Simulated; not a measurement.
# SiC: Hf on a Si site

Aim: put Hf on a Si site into a supercell of SiC, relax it, and see where its spin, its levels and any extra charge sit.

Computed with an electronic-structure code (DFT PBE, scalar-relativistic, plane waves, PAW, unless a step's input says otherwise).

### Step 1. The structure to begin with

It takes space group F-43m (No. 216, cubic). Conventional cell: a = 4.358 Å, b = 4.358 Å, c = 4.358 Å, α = 90.00°, β = 90.00°, γ = 90.00°. Si (site symmetry -43m) has 4 C at 1.89 Å as nearest neighbours. Around C (site symmetry -43m) lie 4 Si at 1.89 Å.

As a file:

```
Si C
1.0
     0.00000    6.53700    6.53700
     6.53700    0.00000    6.53700
     6.53700    6.53700    0.00000
Si C
27 27
Direct
  0.00000 0.00000 0.00000
  0.00000 0.00000 0.33333
  0.00000 0.00000 0.66667
  0.00000 0.33333 0.00000
  0.00000 0.33333 0.33333
  0.00000 0.33333 0.66667
  0.00000 0.66667 0.00000
  0.00000 0.66667 0.33333
  0.00000 0.66667 0.66667
  0.33333 0.00000 0.00000
  0.33333 0.00000 0.33333
  0.33333 0.00000 0.66667
  0.33333 0.33333 0.00000
  0.33333 0.33333 0.33333
  0.33333 0.33333 0.66667
  0.33333 0.66667 0.00000
  0.33333 0.66667 0.33333
  0.33333 0.66667 0.66667
  0.66667 0.00000 0.00000
  0.66667 0.00000 0.33333
  0.66667 0.00000 0.66667
  0.66667 0.33333 0.00000
  0.66667 0.33333 0.33333
  0.66667 0.33333 0.66667
  0.66667 0.66667 0.00000
  0.66667 0.66667 0.33333
  0.66667 0.66667 0.66667
  0.08333 0.08333 0.08333
  0.08333 0.08333 0.41667
  0.08333 0.08333 0.75000
  0.08333 0.41667 0.08333
  0.08333 0.41667 0.41667
  0.08333 0.41667 0.75000
  0.08333 0.75000 0.08333
  0.08333 0.75000 0.41667
  0.08333 0.75000 0.75000
  0.41667 0.08333 0.08333
  0.41667 0.08333 0.41667
  0.41667 0.08333 0.75000
  0.41667 0.41667 0.08333
  0.41667 0.41667 0.41667
  0.41667 0.41667 0.75000
  0.41667 0.75000 0.08333
  0.41667 0.75000 0.41667
  0.41667 0.75000 0.75000
  0.75000 0.08333 0.08333
  0.75000 0.08333 0.41667
  0.75000 0.08333 0.75000
  0.75000 0.41667 0.08333
  0.75000 0.41667 0.41667
  0.75000 0.41667 0.75000
  0.75000 0.75000 0.08333
  0.75000 0.75000 0.41667
  0.75000 0.75000 0.75000
```

The runs take a perfect supercell of 54 atoms; the defect goes to fractional position (0.000, 0.000, 0.000).

### Step 2. The perfect supercell

input.yaml

```yaml
crystal:
  lattice:
    - [0.0, 6.537, 6.537]
    - [6.537, 0.0, 6.537]
    - [6.537, 6.537, 0.0]
  atoms:
    - { symbol: Si, position: [0.0, 0.0, 0.0] }
    - { symbol: Si, position: [0.0, 0.0, 0.333333] }
    - { symbol: Si, position: [0.0, 0.0, 0.666667] }
    - { symbol: Si, position: [0.0, 0.333333, 0.0] }
    - { symbol: Si, position: [0.0, 0.333333, 0.333333] }
    - { symbol: Si, position: [0.0, 0.333333, 0.666667] }
    - { symbol: Si, position: [0.0, 0.666667, 0.0] }
    - { symbol: Si, position: [0.0, 0.666667, 0.333333] }
    - { symbol: Si, position: [0.0, 0.666667, 0.666667] }
    - { symbol: Si, position: [0.333333, 0.0, 0.0] }
    - { symbol: Si, position: [0.333333, 0.0, 0.333333] }
    - { symbol: Si, position: [0.333333, 0.0, 0.666667] }
    - { symbol: Si, position: [0.333333, 0.333333, 0.0] }
    - { symbol: Si, position: [0.333333, 0.333333, 0.333333] }
    - { symbol: Si, position: [0.333333, 0.333333, 0.666667] }
    - { symbol: Si, position: [0.333333, 0.666667, 0.0] }
    - { symbol: Si, position: [0.333333, 0.666667, 0.333333] }
    - { symbol: Si, position: [0.333333, 0.666667, 0.666667] }
    - { symbol: Si, position: [0.666667, 0.0, 0.0] }
    - { symbol: Si, position: [0.666667, 0.0, 0.333333] }
    - { symbol: Si, position: [0.666667, 0.0, 0.666667] }
    - { symbol: Si, position: [0.666667, 0.333333, 0.0] }
    - { symbol: Si, position: [0.666667, 0.333333, 0.333333] }
    - { symbol: Si, position: [0.666667, 0.333333, 0.666667] }
    - { symbol: Si, position: [0.666667, 0.666667, 0.0] }
    - { symbol: Si, position: [0.666667, 0.666667, 0.333333] }
    - { symbol: Si, position: [0.666667, 0.666667, 0.666667] }
    - { symbol: C, position: [0.083333, 0.083333, 0.083333] }
    - { symbol: C, position: [0.083333, 0.083333, 0.416667] }
    - { symbol: C, position: [0.083333, 0.083333, 0.75] }
    - { symbol: C, position: [0.083333, 0.416667, 0.083333] }
    - { symbol: C, position: [0.083333, 0.416667, 0.416667] }
    - { symbol: C, position: [0.083333, 0.416667, 0.75] }
    - { symbol: C, position: [0.083333, 0.75, 0.083333] }
    - { symbol: C, position: [0.083333, 0.75, 0.416667] }
    - { symbol: C, position: [0.083333, 0.75, 0.75] }
    - { symbol: C, position: [0.416667, 0.083333, 0.083333] }
    - { symbol: C, position: [0.416667, 0.083333, 0.416667] }
    - { symbol: C, position: [0.416667, 0.083333, 0.75] }
    - { symbol: C, position: [0.416667, 0.416667, 0.083333] }
    - { symbol: C, position: [0.416667, 0.416667, 0.416667] }
    - { symbol: C, position: [0.416667, 0.416667, 0.75] }
    - { symbol: C, position: [0.416667, 0.75, 0.083333] }
    - { symbol: C, position: [0.416667, 0.75, 0.416667] }
    - { symbol: C, position: [0.416667, 0.75, 0.75] }
    - { symbol: C, position: [0.75, 0.083333, 0.083333] }
    - { symbol: C, position: [0.75, 0.083333, 0.416667] }
    - { symbol: C, position: [0.75, 0.083333, 0.75] }
    - { symbol: C, position: [0.75, 0.416667, 0.083333] }
    - { symbol: C, position: [0.75, 0.416667, 0.416667] }
    - { symbol: C, position: [0.75, 0.416667, 0.75] }
    - { symbol: C, position: [0.75, 0.75, 0.083333] }
    - { symbol: C, position: [0.75, 0.75, 0.416667] }
    - { symbol: C, position: [0.75, 0.75, 0.75] }
basis:
  ecutwfc: 420
  fft_grid_basis: typed
kpoints:
  mp_grid: { grid: [2, 2, 2] }
hamiltonian:
  xc: pbe
  pseudopotentials: { kind: paw }
scf:
  occupations: { method: gaussian, width: 0.05 }
output:
  forces: true
  stress: false
  eigenvalues: true
  bader: false
  write_density: true
  volumetric_format: npy
```

Launch:

```bash
dft run input.yaml --threads 4 --pin off --max-ram 10240MiB --backend cpu --events-out ev --progress --plain --runs-dir out
```

The program printed, cut to the lines that bear on the results:

```text
Warning: the atoms were moved onto the symmetric positions of the space group found under crystal.symmetry.tolerance 1.0e-5 (fractional; no operation is sought that the atoms, as they stand in a round, miss by more than twice it, and no atom is moved by as much as it), and the run uses [...]
Warning: RAYON_NUM_THREADS=4 ignored (pool sized by the plan → 4); use --threads N
[...]
Pseudopotentials: kind: paw
Pseudopotential: Si, paw, valence charge 4, recommended cutoff 420 eV (normal), Si.paw
Pseudopotential: C, paw, valence charge 4, recommended cutoff 420 eV (normal), C.paw
Functional definition: PBE
[...]
Crystal: 54 atoms, lattice volume = 558.683 Å³
Basis set: ecut = 420 eV, 10969 PW (Γ), exchange–correlation on 128×128×128 points (8 copies of the dense FFT grid, shifted against one another)
[...]
k-points: 3 of 8
[...]
SCF iter   1: F=—  HF=-23952.952228 eV  |F-HF|=—  |Δ(HF+E_count)|=         —  Δρ=1.66e-3  dr2=1.30e-2  ethr=1.77e-3  ⟨swp⟩=6.0  Hψ=2235  notcnv=0  defer=33
[...]
SCF iter   6: F=-23952.955833 eV  HF=-23952.955833 eV  |F-HF|=8.69e-10  |Δ(HF+E_count)|=   3.89e-7  Δρ=7.86e-7  dr2=3.58e-9  ethr=4.63e-11  ⟨swp⟩=8.0  Hψ=1464  notcnv=0
[...]
SCF converged after 6 iterations
Free energy (F): -23952.955833 eV
[...]
E sigma→0 (E₀):  -23952.955833 eV
Fermi energy:    10.163860 eV
[...]
--- Forces (eV/Å), atoms counted from 1 ---
  atom   1  Si     0.00000000    -0.00000000     0.00000000
  atom   2  Si     0.00000000    -0.00000000     0.00000000
  atom   3  Si     0.00000000    -0.00000000     0.00000000
  atom   4  Si     0.00000000    -0.00000000     0.00000000
  atom   5  Si     0.00000000    -0.00000000     0.00000000
  atom   6  Si     0.00000000    -0.00000000    -0.00000000
  atom   7  Si     0.00000000    -0.00000000     0.00000000
  atom   8  Si     0.00000000    -0.00000000     0.00000000
[...]
--- Band table (eV) ---
[...]
```

Run time: 6.2 s. Hardware: 4 threads of Arm Neoverse N1, shared host; peak memory 1.7 GiB.

### Step 3. Relaxing the defect cell


input.yaml

```yaml
crystal:
  lattice:
    - [0.0, 6.537, 6.537]
    - [6.537, 0.0, 6.537]
    - [6.537, 6.537, 0.0]
  atoms:
    - { symbol: Hf, position: [-0.005378204, 0.0003090781, 0.0087625764], spin: 0.5 }
    - { symbol: Si, position: [-0.0034727898, 0.0035579592, 0.3340028153] }
    - { symbol: Si, position: [-0.0003387763, 0.0009879174, 0.6669565513] }
    - { symbol: Si, position: [0.0036947213, 0.3312406601, -0.0023027907] }
    - { symbol: Si, position: [0.0, 0.333333, 0.333333] }
    - { symbol: Si, position: [-0.0060135321, 0.3270002798, 0.6706566023] }
    - { symbol: Si, position: [0.0021793979, 0.6630290147, 0.0045737927] }
    - { symbol: Si, position: [0.0032226151, 0.6631289943, 0.333433287] }
    - { symbol: Si, position: [0.0, 0.666667, 0.666667] }
    - { symbol: Si, position: [0.3362174675, 0.0072797423, -0.0072653302] }
    - { symbol: Si, position: [0.333333, 0.0, 0.333333] }
    - { symbol: Si, position: [0.3294751142, 0.0012212118, 0.6710913142] }
    - { symbol: Si, position: [0.333333, 0.333333, 0.0] }
    - { symbol: Si, position: [0.333333, 0.333333, 0.333333] }
    - { symbol: Si, position: [0.333333, 0.333333, 0.666667] }
    - { symbol: Si, position: [0.3381091888, 0.6660413544, -0.0063351181] }
    - { symbol: Si, position: [0.333333, 0.666667, 0.333333] }
    - { symbol: Si, position: [0.333333, 0.666667, 0.666667] }
    - { symbol: Si, position: [0.6708525293, -0.0070436718, 0.0016873198] }
    - { symbol: Si, position: [0.6662870662, 0.0098559342, 0.327997359] }
    - { symbol: Si, position: [0.666667, 0.0, 0.666667] }
    - { symbol: Si, position: [0.6630801883, 0.3292961, 0.0005842525] }
    - { symbol: Si, position: [0.666667, 0.333333, 0.333333] }
    - { symbol: Si, position: [0.666667, 0.333333, 0.666667] }
    - { symbol: Si, position: [0.666667, 0.666667, 0.0] }
    - { symbol: Si, position: [0.666667, 0.666667, 0.333333] }
    - { symbol: Si, position: [0.666667, 0.666667, 0.666667] }
    - { symbol: C, position: [0.0829673444, 0.0853571926, 0.0821633993], spin: 0.5 }
    - { symbol: C, position: [0.083333, 0.083333, 0.416667] }
    - { symbol: C, position: [0.0838596894, 0.0891793757, 0.7410582756], spin: 0.5 }
    - { symbol: C, position: [0.083333, 0.416667, 0.083333] }
    - { symbol: C, position: [0.083333, 0.416667, 0.416667] }
    - { symbol: C, position: [0.083333, 0.416667, 0.75] }
    - { symbol: C, position: [0.0755562444, 0.7506355348, 0.0855778568], spin: 0.5 }
    - { symbol: C, position: [0.083333, 0.75, 0.416667] }
    - { symbol: C, position: [0.083333, 0.75, 0.75] }
    - { symbol: C, position: [0.416667, 0.083333, 0.083333] }
    - { symbol: C, position: [0.416667, 0.083333, 0.416667] }
    - { symbol: C, position: [0.416667, 0.083333, 0.75] }
    - { symbol: C, position: [0.416667, 0.416667, 0.083333] }
    - { symbol: C, position: [0.416667, 0.416667, 0.416667] }
    - { symbol: C, position: [0.416667, 0.416667, 0.75] }
    - { symbol: C, position: [0.416667, 0.75, 0.083333] }
    - { symbol: C, position: [0.416667, 0.75, 0.416667] }
    - { symbol: C, position: [0.416667, 0.75, 0.75] }
    - { symbol: C, position: [0.7485547356, 0.0879344642, 0.0865828433], spin: 0.5 }
    - { symbol: C, position: [0.75, 0.083333, 0.416667] }
    - { symbol: C, position: [0.75, 0.083333, 0.75] }
    - { symbol: C, position: [0.75, 0.416667, 0.083333] }
    - { symbol: C, position: [0.75, 0.416667, 0.416667] }
    - { symbol: C, position: [0.75, 0.416667, 0.75] }
    - { symbol: C, position: [0.75, 0.75, 0.083333] }
    - { symbol: C, position: [0.75, 0.75, 0.416667] }
    - { symbol: C, position: [0.75, 0.75, 0.75] }
magnetization:
  spin_polarized: true
basis:
  ecutwfc: 420
  fft_grid_basis: typed
kpoints:
  mp_grid: { grid: [2, 2, 2] }
hamiltonian:
  xc: pbe
  pseudopotentials: { kind: paw }
scf:
  occupations: { method: gaussian, width: 0.05 }
output:
  forces: true
  stress: false
  eigenvalues: false
  bader: false
  write_density: false
  volumetric_format: npy
  populations: true
relax:
  adjacent_minimum: "off"
  max_steps: 25
  f_tol: 0.05
```

Launch:

```bash
dft run input.yaml --threads 4 --pin off --max-ram 10240MiB --backend cpu --events-out ev --progress --plain --runs-dir out
```

The program printed:

```text
settings of this run that can trade accuracy for cost: output.eigenvalues: false. Do not mix this run's numbers with those of runs without the same settings; the input reference describes each key
Warning: RAYON_NUM_THREADS=4 ignored (pool sized by the plan → 4); use --threads N
Engine: dft, aarch64-unknown-linux-gnu
Pseudopotentials: kind: paw
Pseudopotential: Hf, paw, valence charge 26, recommended cutoff 420 eV (normal), Hf.paw
Pseudopotential: Si, paw, valence charge 4, recommended cutoff 420 eV (normal), Si.paw
Pseudopotential: C, paw, valence charge 4, recommended cutoff 420 eV (normal), C.paw
Functional definition: PBE
  parameter kappa = 0.804
  parameter beta = 0.06672455060314922
  exchange = pbe_x(kappa = kappa, mu = beta*pi^2/3)
  correlation = pbe_c(beta = beta)
Crystal: 54 atoms, lattice volume = 558.683 Å³
Basis set: ecut = 420 eV, 10969 PW (Γ), exchange–correlation on 128×128×128 points (8 copies of the dense FFT grid, shifted against one another)
Bands: 175, of which v1, the nominal top of the filled ones, is band 119 counted from 1 (118 counted from 0)
Symmetry: 1 space group operations
Space group: P1 (ITA 1), of the structure as read, at distance tolerance 8.2e-5 Å
Magnetic group: BNS 1.1 (UNI 1), of the structure as read, at distance tolerance 8.2e-5 Å
k-points: 8
Non-local potential: Hf, projectors of the file, l = 0: 3, l = 1: 2, l = 2: 2, l = 3: 3
Non-local potential: Si, projectors of the file, l = 0: 2, l = 1: 2, l = 2: 2
Non-local potential: C, projectors of the file, l = 0: 2, l = 1: 2, l = 2: 1
PAW form: soft (Blöchl's): semilocal exchange-correlation on the pseudo side does not see the compensation charge
PAW one-centre angular grid: Hf, 590 points (default); XC on 64 Gauss nodes
PAW one-centre angular grid: Si, 110 points (default); XC on 64 Gauss nodes
PAW one-centre angular grid: C, 110 points (default); XC on 64 Gauss nodes
Initial density: superposition of atomic densities (chi_scale 0.1, normalization cell, long waves kept (reshape's long-wave potential 0.33 eV rms))
Starting moments: Σ|m| = 2.5 μB on 5 of 54 sites
Initial wavefunctions: pseudopotential atomic-orbital guess
Functional: x = pbe(κ = 0.804, μ = 0.2195149727645171), c = pbe(β = 0.06672455060314922)
SCF iter   1: F=—  HF=-39042.356265 eV  |F-HF|=—  |Δ(HF+E_count)|=         —  Δρ=7.64e-2 (↑7.23e-2 ↓7.64e-2)  dr2=1.72e2  dr2_m=3.11e-1  M=0.000 μB ∫|m|=0.422 μB  β_m=0.30  ethr=3.10e-3  ⟨swp⟩=6.0  Hψ=12507  notcnv=0  defer=312
Mixer restart at iter 1: flushing history
preconditioner: auto → Resta (q_TF=auto, 2.367 Å⁻¹)  ε∞=4.2  [insulator: Δε(μ)=2.046 eV  Ē_g=13.360 eV  σ=0.050 eV  W_gap=1.00  n_scr=136 (ndim 8)  ℏωp=23.8 eV  f_vac=0.000  D(μ)=0.00/eV (n_scr^D=0)  ε∞_Penn≈4.2]
spin=Collinear: Resta preconditioning applied to the charge; magnetization (m = ρ↑ − ρ↓) channel mixes plain (no charge-response kernel on spin).
SCF iter   2: F=—  HF=-39028.883801 eV  |F-HF|=—  |Δ(HF+E_count)|=    1.35e1  Δρ=4.51e-2 (↑4.12e-2 ↓4.51e-2)  dr2=5.92e1  dr2_m=1.62e-1  M=0.000 μB ∫|m|=0.344 μB  β_m=0.49  ethr=3.10e-3  ⟨swp⟩=3.0  Hψ=5350  notcnv=0  defer=786
SCF iter   3: F=—  HF=-39033.463867 eV  |F-HF|=—  |Δ(HF+E_count)|=    4.58e0  Δρ=1.21e-2 (↑1.12e-2 ↓1.21e-2)  dr2=3.13e0  dr2_m=1.64e-2  M=0.000 μB ∫|m|=0.142 μB  β_m=0.59  ethr=3.10e-3  ⟨swp⟩=3.8  Hψ=4919  notcnv=0  defer=786
SCF iter   4: F=—  HF=-39033.708750 eV  |F-HF|=—  |Δ(HF+E_count)|=   2.45e-1  Δρ=5.09e-3 (↑5.09e-3 ↓4.96e-3)  dr2=5.18e-1  dr2_m=1.21e-3  M=0.000 μB ∫|m|=0.060 μB  β_m=0.57  ethr=1.31e-3  ⟨swp⟩=2.9  Hψ=5277  notcnv=0  defer=796
SCF iter   5: F=—  HF=-39033.572899 eV  |F-HF|=—  |Δ(HF+E_count)|=   1.36e-1  Δρ=1.94e-3 (↑1.94e-3 ↓1.78e-3)  dr2=6.41e-2  dr2_m=1.46e-4  M=0.000 μB ∫|m|=0.025 μB  β_m=0.68  ethr=2.18e-4  ⟨swp⟩=2.4  Hψ=4864  notcnv=0  defer=796
SCF iter   6: F=—  HF=-39033.602930 eV  |F-HF|=—  |Δ(HF+E_count)|=         —  Δρ=4.29e-4 (↑4.29e-4 ↓3.95e-4)  dr2=3.37e-3  dr2_m=8.24e-6  M=0.000 μB ∫|m|=0.006 μB  β_m=0.68  ethr=2.69e-5  ⟨swp⟩=2.0  Hψ=5026  notcnv=0  defer=796
[... 121 lines left out ...]
    - { symbol: Si, position: [0.6664512274656212, 0.6668473938547547, 0.666664876839505] }
    - { symbol: C, position: [0.09140739654997279, 0.09176946383191797, 0.09158608317155408] }
    - { symbol: C, position: [0.08306641264412588, 0.08342834625292377, 0.4167042493963235] }
    - { symbol: C, position: [0.09139859270793306, 0.09180002022292323, 0.7251238551358374] }
    - { symbol: C, position: [0.08306865619404893, 0.4168694294581087, 0.08326343525632715] }
    - { symbol: C, position: [0.0830573453777555, 0.4168976384756007, 0.4167150233856646] }
    - { symbol: C, position: [0.08303522591948603, 0.4167586224115782, 0.7500681498233887] }
    - { symbol: C, position: [0.09140581148780519, 0.7253229526153773, 0.09160846924404692] }
    - { symbol: C, position: [0.08303149609669752, 0.7502471627131881, 0.4165771826549463] }
    - { symbol: C, position: [0.08303272325004879, 0.7502434708368035, 0.7500803825261303] }
    - { symbol: C, position: [0.4165435060781034, 0.08342791974936847, 0.0832496029604467] }
    - { symbol: C, position: [0.4165312003893694, 0.08343873471010274, 0.4166993790713207] }
    - { symbol: C, position: [0.41638694386661873, 0.08341391300517637, 0.750057376369159] }
    - { symbol: C, position: [0.41652356429968723, 0.4168998174338829, 0.08325231450944798] }
    - { symbol: C, position: [0.4164325606256431, 0.4168141714958186, 0.4166337116184275] }
    - { symbol: C, position: [0.4164371866259796, 0.41680901332895426, 0.7500531905981946] }
    - { symbol: C, position: [0.4163850447066749, 0.7502513860015957, 0.08322633162013282] }
    - { symbol: C, position: [0.41643304133297343, 0.7502299446957724, 0.4166366690098403] }
    - { symbol: C, position: [0.4163663418453476, 0.7502599012140521, 0.7500670897310309] }
    - { symbol: C, position: [0.7249940829150596, 0.09178431155716776, 0.09157946538166956] }
    - { symbol: C, position: [0.7498733212970217, 0.08341867404301806, 0.41657439512909256] }
    - { symbol: C, position: [0.7498781325059711, 0.08340849950451451, 0.7500748404363413] }
    - { symbol: C, position: [0.7498791794205714, 0.41676495929710156, 0.08323590989708529] }
    - { symbol: C, position: [0.7498495232352831, 0.4168122832866523, 0.41664603347834617] }
    - { symbol: C, position: [0.7498661390865328, 0.41676881660135756, 0.7500792986786176] }
    - { symbol: C, position: [0.7498826872330921, 0.7502452969245026, 0.08324395762935621] }
    - { symbol: C, position: [0.7498594589399101, 0.7502644432649692, 0.41658446673065874] }
    - { symbol: C, position: [0.7497906065890264, 0.7501707619359647, 0.7499943173601563] }
--- Löwdin populations: 54 sites ---
  site symbol       q [e]    m [muB]
     0     Hf     25.0245     0.0000
     1     Si      2.9373     0.0000
     2     Si      2.9373     0.0000
     3     Si      2.9372    -0.0000
     4     Si      2.9356     0.0000
     5     Si      2.9372     0.0000
     6     Si      2.9373     0.0000
     7     Si      2.9373     0.0000
     8     Si      2.9465     0.0000
     9     Si      2.9373     0.0000
    10     Si      2.9356     0.0000
    11     Si      2.9373     0.0000
    12     Si      2.9356     0.0000
    13     Si      2.9356     0.0000
    14     Si      2.9462     0.0000
    15     Si      2.9373     0.0000
    16     Si      2.9462    -0.0000
    17     Si      2.9462     0.0000
    18     Si      2.9373     0.0000
    19     Si      2.9372     0.0000
    20     Si      2.9465     0.0000
    21     Si      2.9372     0.0000
    22     Si      2.9462    -0.0000
    23     Si      2.9462     0.0000
    24     Si      2.9465    -0.0000
    25     Si      2.9462     0.0000
    26     Si      2.9465     0.0000
    27      C      4.9778    -0.0000
    28      C      4.9778    -0.0000
    29      C      4.9779    -0.0000
    30      C      4.9778    -0.0000
    31      C      4.9779    -0.0000
    32      C      4.9806     0.0000
    33      C      4.9779    -0.0000
    34      C      4.9806     0.0000
    35      C      4.9806    -0.0000
    36      C      4.9778    -0.0000
    37      C      4.9778    -0.0000
    38      C      4.9806    -0.0000
    39      C      4.9779    -0.0000
    40      C      4.9781     0.0000
    41      C      4.9781    -0.0000
    42      C      4.9806     0.0000
    43      C      4.9781    -0.0000
    44      C      4.9806    -0.0000
    45      C      4.9779    -0.0000
    46      C      4.9806    -0.0000
    47      C      4.9806    -0.0000
    48      C      4.9806     0.0000
    49      C      4.9781     0.0000
    50      C      4.9806    -0.0000
    51      C      4.9806    -0.0000
    52      C      4.9806    -0.0000
    53      C      4.9786    -0.0000
  spilling = 0.008766 (of n_electrons = 238.000000)
settings of this run that can trade accuracy for cost: output.eigenvalues: false. Do not mix this run's numbers with those of runs without the same settings; the input reference describes each key
```

Wall time 4.4 min (4 threads of Arm Neoverse N1, shared host); peak memory 3.1 GiB.

```tsv
step	energy from step 1 (eV)	largest force component (eV/Å)
1	0.000	4.885
2	-2.444	1.212
3	-2.703	0.072
4	-2.706	0.004
```

[end of part 1 of 3]
